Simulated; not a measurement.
# V3O5: one candidate structure

Where does V3O5 go from the start given, structure listed in a database for this formula (P-1, No. 2)?

Program: an electronic-structure code. Level of theory: DFT PBE, scalar-relativistic, plane waves, PAW. These are calculated values, not measurements.

## 1. The starting structure

The structure is triclinic, space group P-1 (No. 2). Conventional cell: a = 5.189 Å, b = 5.703 Å, c = 7.096 Å, α = 109.41°, β = 90.57°, γ = 116.52°. V (site symmetry 1) is surrounded by 6 O at 1.78 to 2.19 Å. V (site symmetry 1) is surrounded by 6 O at 1.93 to 2.14 Å. Around V (site symmetry -1) lie 6 O at 2.04 to 2.07 Å. V (site symmetry -1) is surrounded by 6 O at 2.00 to 2.09 Å. O (site symmetry 1) is surrounded by 4 V at 2.04 to 2.14 Å. O (site symmetry 1) has 3 V at 1.78 to 2.07 Å as nearest neighbours. O (site symmetry 1) is surrounded by 3 V at 1.93 to 2.00 Å. O (site symmetry 1) is surrounded by 4 V at 1.98 to 2.19 Å. Only part of the 9 independent sites is listed.

Coordinates:

```xyz
16
Lattice="5.1891 0.0000 0.0000 -2.5467 5.1023 0.0000 -0.0710 -2.6704 6.5738" Properties=species:S:1:pos:R:3 pbc="T T T"
V     1.3234    3.2944    1.4659
V     1.2776    1.9473    4.7366
V     1.2480   -0.8625    5.1079
V     1.2938    0.4846    1.8373
V    -1.3088    1.2160    3.2869
V    -1.2733    2.5511    0.0000
O    -0.2968    0.5099    4.9110
O     2.8682    1.9220    1.6628
O    -2.0546    2.7970    4.3830
O    -0.4317    4.0182    1.0617
O     4.6260   -0.3651    2.1909
O     3.0031   -1.5863    5.5121
O     2.0272    0.8482    6.2312
O     0.4780    2.1692    2.8769
O     0.5442    1.5837    0.3427
O     2.0934    0.2627    3.6969
```

## 2. Probe: one point at the start

input.yaml reads:

```yaml
crystal:
  lattice:
    - [5.1890607703, 0.0, 0.0]
    - [-2.5466695087, 5.1022797893, 0.0]
    - [-0.0710032524, -2.6703766702, 6.5738420661]
  atoms:
    - { symbol: V, position: [0.632249, 0.762387, 0.22299], spin: 2.0 }
    - { symbol: V, position: [0.628452, 0.758754, 0.720518], spin: 2.0 }
    - { symbol: V, position: [0.367751, 0.237613, 0.77701], spin: 2.0 }
    - { symbol: V, position: [0.371548, 0.241246, 0.279482], spin: 2.0 }
    - { symbol: V, position: [0.0, 0.5, 0.5], spin: 2.0 }
    - { symbol: V, position: [0.0, 0.5, 0.0], spin: 2.0 }
    - { symbol: O, position: [0.193962, 0.49093, 0.747054] }
    - { symbol: O, position: [0.806038, 0.50907, 0.252946] }
    - { symbol: O, position: [0.053459, 0.897136, 0.666727] }
    - { symbol: O, position: [0.346998, 0.87206, 0.161507] }
    - { symbol: O, position: [0.946541, 0.102864, 0.333273] }
    - { symbol: O, position: [0.653002, 0.12794, 0.838493] }
    - { symbol: O, position: [0.728699, 0.66233, 0.947875] }
    - { symbol: O, position: [0.419157, 0.654189, 0.43763] }
    - { symbol: O, position: [0.271301, 0.33767, 0.052125] }
    - { symbol: O, position: [0.580843, 0.345811, 0.56237] }
basis:
  ecutwfc: 420
kpoints:
  mp_grid: { grid: [4, 4, 4] }
hamiltonian:
  xc: pbe
scf:
  occupations: { method: gaussian, width: 0.1 }
  lower_state_search: "off"
output:
  forces: true
  stress: true
  eigenvalues: true
  populations: true
magnetization:
  spin_polarized: true
```

Launch:

```sh
$ dft run input.yaml --threads 4 --pin off --max-ram 10240MiB --backend cpu --events-out ev --progress --plain --runs-dir out
```

The log of the run:

```text
[... 54 lines left out ...]
SCF 1 converged in 24 iterations: F = -23160.617155 eV  dr2 = 2.09e-8
SCF converged after 24 iterations
Magnetization: 10.0000 μB (74.0000 up, 64.0000 down)
Absolute magnetization: 11.1623 μB (∫|ρ↑−ρ↓|, with the PAW one-centre terms)
Spin contamination: 0.1217 ħ² per cell (⟨S²⟩ above its minimum at these occupations)
Per-site moments (μB) at R_I (Å): [(1.0066683611184475, 0.7354198724588404), (1.3964685056473316, 0.7973619252102583), (1.0066683611184477, 0.7354198724588406), (1.3964685056473323, 0.7973619252102586), (1.5226226885339127, 0.8413729652083789), (1.464002582704443, 0.82374683898213), (-0.032984342903940096, 0.841372965208379), (-0.03298434290394024, 0.8413729652083789), (-0.07119665929241889, 0.7354198724588406), (-0.0735007931209404, 0.7973619252102586), (-0.07119665929241874, 0.7354198724588404), (-0.07350079312094034, 0.7973619252102583), (-0.04052190878088136, 0.8168647124254192), (-0.036700606933637185, 0.8220924500248099), (-0.040521908780881424, 0.8168647124254191), (-0.036700606933637046, 0.8220924500248099)]
Free energy (F): -23160.617155 eV
Harris-Foulkes:  -23160.617155 eV  (|F-HF|=1.60e-9)
Internal energy: -23160.567662 eV  (E = F + TS)
E sigma→0 (E₀):  -23160.592409 eV
Entropy (-TS):   -0.049493 eV (-3.093 meV/atom)
Fermi energy:    10.871414 eV
--- Per-component energies (eV) ---
  E_band       = -1358.280030
  E_kinetic    = 3742.348753
  E_local      = -10558.939995  (includes V_loc(G=0)·N_el)
  E_nonlocal   = 201.594109
  E_hartree    = 4354.595856
  E_xc         = -1511.946438
  E_vxc        = -1922.062204  (∫ρ·V_xc dr)
  E_paw        = -8250.812460  (= ΣΔE_a)
  E_vpaw       = -1530.436455  (= ΣTr[D̂ρ^β])
  E_aug_tail   = 0.025959  (compensation charges beyond the density's cutoff)
  E_ewald      = -11137.433446
  E_smearing   = -0.049493  (= −TS)
  E_closure    = 0.000000  (closes the sum)
  Σ components = -23160.617155   (vs F -23160.617155, Δ=0.00e0)
--- Forces (eV/Å), atoms counted from 1 ---
  atom   1  V     -0.33152261    -0.10909709    -0.40788024
  atom   2  V      0.15341685     0.18579544     0.11073757
  atom   3  V      0.33152261     0.10909709     0.40788024
  atom   4  V     -0.15341685    -0.18579544    -0.11073757
  atom   5  V      0.00000000     0.00000000     0.00000000
  atom   6  V      0.00000000     0.00000000     0.00000000
  atom   7  O     -0.02683508     0.26293414     0.00857296
  atom   8  O      0.02683508    -0.26293414    -0.00857296
  atom   9  O     -0.42033597    -0.67497019    -0.19586704
  atom  10  O     -0.33462264     0.45621131     0.26970031
  atom  11  O      0.42033597     0.67497019     0.19586704
  atom  12  O      0.33462264    -0.45621131    -0.26970031
  atom  13  O      0.34124552     0.16973857    -0.01353363
  atom  14  O      0.02015187    -0.25584501     0.40363646
  atom  15  O     -0.34124552    -0.16973857     0.01353363
  atom  16  O     -0.02015187     0.25584501    -0.40363646
  max |Σ_I F_I| component: 7.29e-17 eV/Å
--- Stress (GPa, compression-positive) ---
      -13.600256       0.434541       0.798701
        0.434545      -8.274876      -0.107191
        0.798698      -0.107195      -6.809395
  P = ⅓ Tr σ = -9.5615 GPa (-95.615 kbar)
--- Band table (eV; the first three rows and the last of 72) ---
  k-point 0 ↑: bands = ["-55.1580", "-55.1550", "-54.9356", "-54.9310", "-54.8864", "-54.8268", "-29.1544", "-29.1492", "-28.9756", "-28.9716", "-28.9522", "-28.9451", "-28.8382", "-28.8080", "-28.7938", "-28.7751", "-28.7578", "-28.7234", "-28.7188", "-28.7110", "-28.6741", "-28.6509", "-28.6398", "-28.6053", "-9.2328", "-8.1588", "-8.1033", "-7.9667", "-7.8927", "-7.8774", "-7.7398", "-7.6953", "-7.6831", "-7.5652", "3.6694", "3.9744", "4.1466", "4.3243", "4.3507", "4.5707", "4.6464", "4.7688", "4.7749", "4.8612", "4.9699", "5.2159", "5.4786", "5.4954", "5.5173", "5.6761", "5.9791", "6.2793", "6.3297", "6.6056", "6.6886", "6.7186", "6.8186", "6.9106", "7.0305", "7.5697", "7.9085", "8.0182", "8.0491", "8.1486", "10.0020", "10.0878", "10.1538", "10.2437", "10.4346", "10.4988", "10.6682", "10.6765", "10.7227", "10.8117", "10.8750", "11.0411", "11.0734", "11.1746", "11.2502", "11.6962", "11.8192", "12.0307", "12.5045", "12.8420", "13.0131", "13.0213", "13.1854", "13.3202", "13.4074", "13.6193", "14.0379"]
  k-point 1 ↑: bands = ["-55.1580", "-55.1550", "-54.9356", "-54.9309", "-54.8864", "-54.8268", "-29.1553", "-29.1480", "-28.9747", "-28.9707", "-28.9518", "-28.9446", "-28.8391", "-28.8076", "-28.7948", "-28.7776", "-28.7576", "-28.7208", "-28.7188", "-28.7110", "-28.6741", "-28.6505", "-28.6400", "-28.6075", "-9.1331", "-8.4883", "-8.0035", "-7.8943", "-7.8769", "-7.8433", "-7.7586", "-7.6805", "-7.6624", "-7.5741", "3.6341", "3.9759", "4.1356", "4.2462", "4.4299", "4.4596", "4.5792", "4.6028", "4.8665", "5.0825", "5.0993", "5.2974", "5.3516", "5.4392", "5.6876", "5.6978", "6.0351", "6.1374", "6.3598", "6.4961", "6.5575", "6.8269", "7.0314", "7.0999", "7.2339", "7.4072", "7.6712", "7.8196", "7.9807", "8.1059", "10.0249", "10.0660", "10.1445", "10.3515", "10.4157", "10.4810", "10.5775", "10.6377", "10.7708", "10.8111", "10.9456", "11.0093", "11.1165", "11.1423", "11.3176", "11.6651", "11.7786", "11.9640", "12.6096", "12.7699", "12.8881", "13.0417", "13.3408", "13.4829", "13.5295", "13.6752", "14.0118"]
  k-point 2 ↑: bands = ["-55.1579", "-55.1551", "-54.9356", "-54.9309", "-54.8864", "-54.8269", "-29.1560", "-29.1470", "-28.9733", "-28.9705", "-28.9510", "-28.9442", "-28.8401", "-28.8071", "-28.7959", "-28.7800", "-28.7574", "-28.7189", "-28.7177", "-28.7116", "-28.6739", "-28.6500", "-28.6402", "-28.6098", "-8.8635", "-8.8564", "-7.9991", "-7.8856", "-7.8627", "-7.7887", "-7.7752", "-7.6698", "-7.6077", "-7.6062", "3.7758", "3.8439", "4.0339", "4.1186", "4.4454", "4.4843", "4.5392", "4.5625", "4.8969", "5.0647", "5.2528", "5.2696", "5.4435", "5.5624", "5.7899", "5.8377", "5.9440", "6.1584", "6.4099", "6.4714", "6.5531", "6.6501", "7.1503", "7.1640", "7.3597", "7.3995", "7.4436", "7.5930", "8.0003", "8.0136", "10.0026", "10.0095", "10.2067", "10.3328", "10.3993", "10.5197", "10.5456", "10.6022", "10.8349", "10.8451", "10.9128", "11.0391", "11.0993", "11.1735", "11.4848", "11.5211", "11.7631", "11.8792", "12.7025", "12.7591", "12.8851", "12.9209", "13.4034", "13.6422", "13.7629", "13.8071", "14.0556"]
  k-point 35 ↓: bands = ["-53.7419", "-53.7391", "-53.1200", "-53.1166", "-52.9936", "-52.9720", "-27.9785", "-27.9695", "-27.5073", "-27.4857", "-27.4188", "-27.4025", "-27.2241", "-27.2156", "-27.0589", "-26.9924", "-26.9657", "-26.9342", "-26.8375", "-26.8168", "-26.7905", "-26.7748", "-26.7024", "-26.6677", "-8.6136", "-8.4999", "-8.1397", "-8.1277", "-7.9901", "-7.9776", "-7.9022", "-7.7500", "-7.7290", "-7.7239", "4.0565", "4.0866", "4.2664", "4.3603", "4.6186", "4.9014", "4.9649", "4.9885", "5.1109", "5.2484", "5.3328", "5.5490", "5.7268", "5.8574", "5.8990", "5.9780", "6.1790", "6.3897", "6.6080", "6.6139", "6.7837", "6.8062", "6.9172", "6.9756", "7.0695", "7.5010", "7.5148", "7.5612", "7.8922", "7.9212", "11.2824", "11.7317", "12.1505", "12.1751", "12.2530", "12.3123", "12.4791", "12.4948", "12.5302", "12.6917", "12.8129", "12.8670", "12.9367", "12.9886", "13.0714", "13.1641", "13.2009", "13.4640", "13.6863", "13.8510", "13.8554", "14.0448", "14.2464", "14.2557", "14.3619", "14.4062", "14.4235"]
--- Löwdin populations: 16 sites ---
  site symbol       q [e]    m [muB]
     0      V     11.6893     1.4385
     1      V     11.7230     1.8923
     2      V     11.6893     1.4385
     3      V     11.7230     1.8923
     4      V     11.7378     1.9883
     5      V     11.7254     1.9428
     6      O      6.7653    -0.0430
     7      O      6.7653    -0.0430
     8      O      6.6639    -0.0934
     9      O      6.6946    -0.0970
    10      O      6.6639    -0.0934
    11      O      6.6946    -0.0970
    12      O      6.7402    -0.0512
    13      O      6.7482    -0.0472
    14      O      6.7402    -0.0512
    15      O      6.7482    -0.0472
  spilling = 0.003536 (of n_electrons = 138.000000)
```

Run time: 64 s. Hardware: 4 threads of Intel Xeon Platinum 8488C (Sapphire Rapids), shared host; peak memory 1.2 GiB.

Site by site:

| atom | moment in the atom's sphere (μB) | Löwdin electrons |
| --- | --- | --- |
| V1 | 1.01 | 11.69 |
| V2 | 1.40 | 11.72 |
| V3 | 1.01 | 11.69 |
| V4 | 1.40 | 11.72 |
| V5 | 1.52 | 11.74 |
| V6 | 1.46 | 11.73 |
| O7 | -0.03 | 6.77 |
| O8 | -0.03 | 6.77 |
| O9 | -0.07 | 6.66 |
| O10 | -0.07 | 6.69 |
| O11 | -0.07 | 6.66 |
| O12 | -0.07 | 6.69 |
| O13 | -0.04 | 6.74 |
| O14 | -0.04 | 6.75 |
| O15 | -0.04 | 6.74 |
| O16 | -0.04 | 6.75 |

The Löwdin counts miss 0.49 of the 138 electrons, which the atomic orbitals do not span, so they are no charges.

The probe gives pressure -9.6 GPa, largest force 0.82 eV/Å, gap on this mesh none (metal). Stress or forces are large, so a loose relaxation on a coarse mesh comes first.

[end of part 1 of 3]
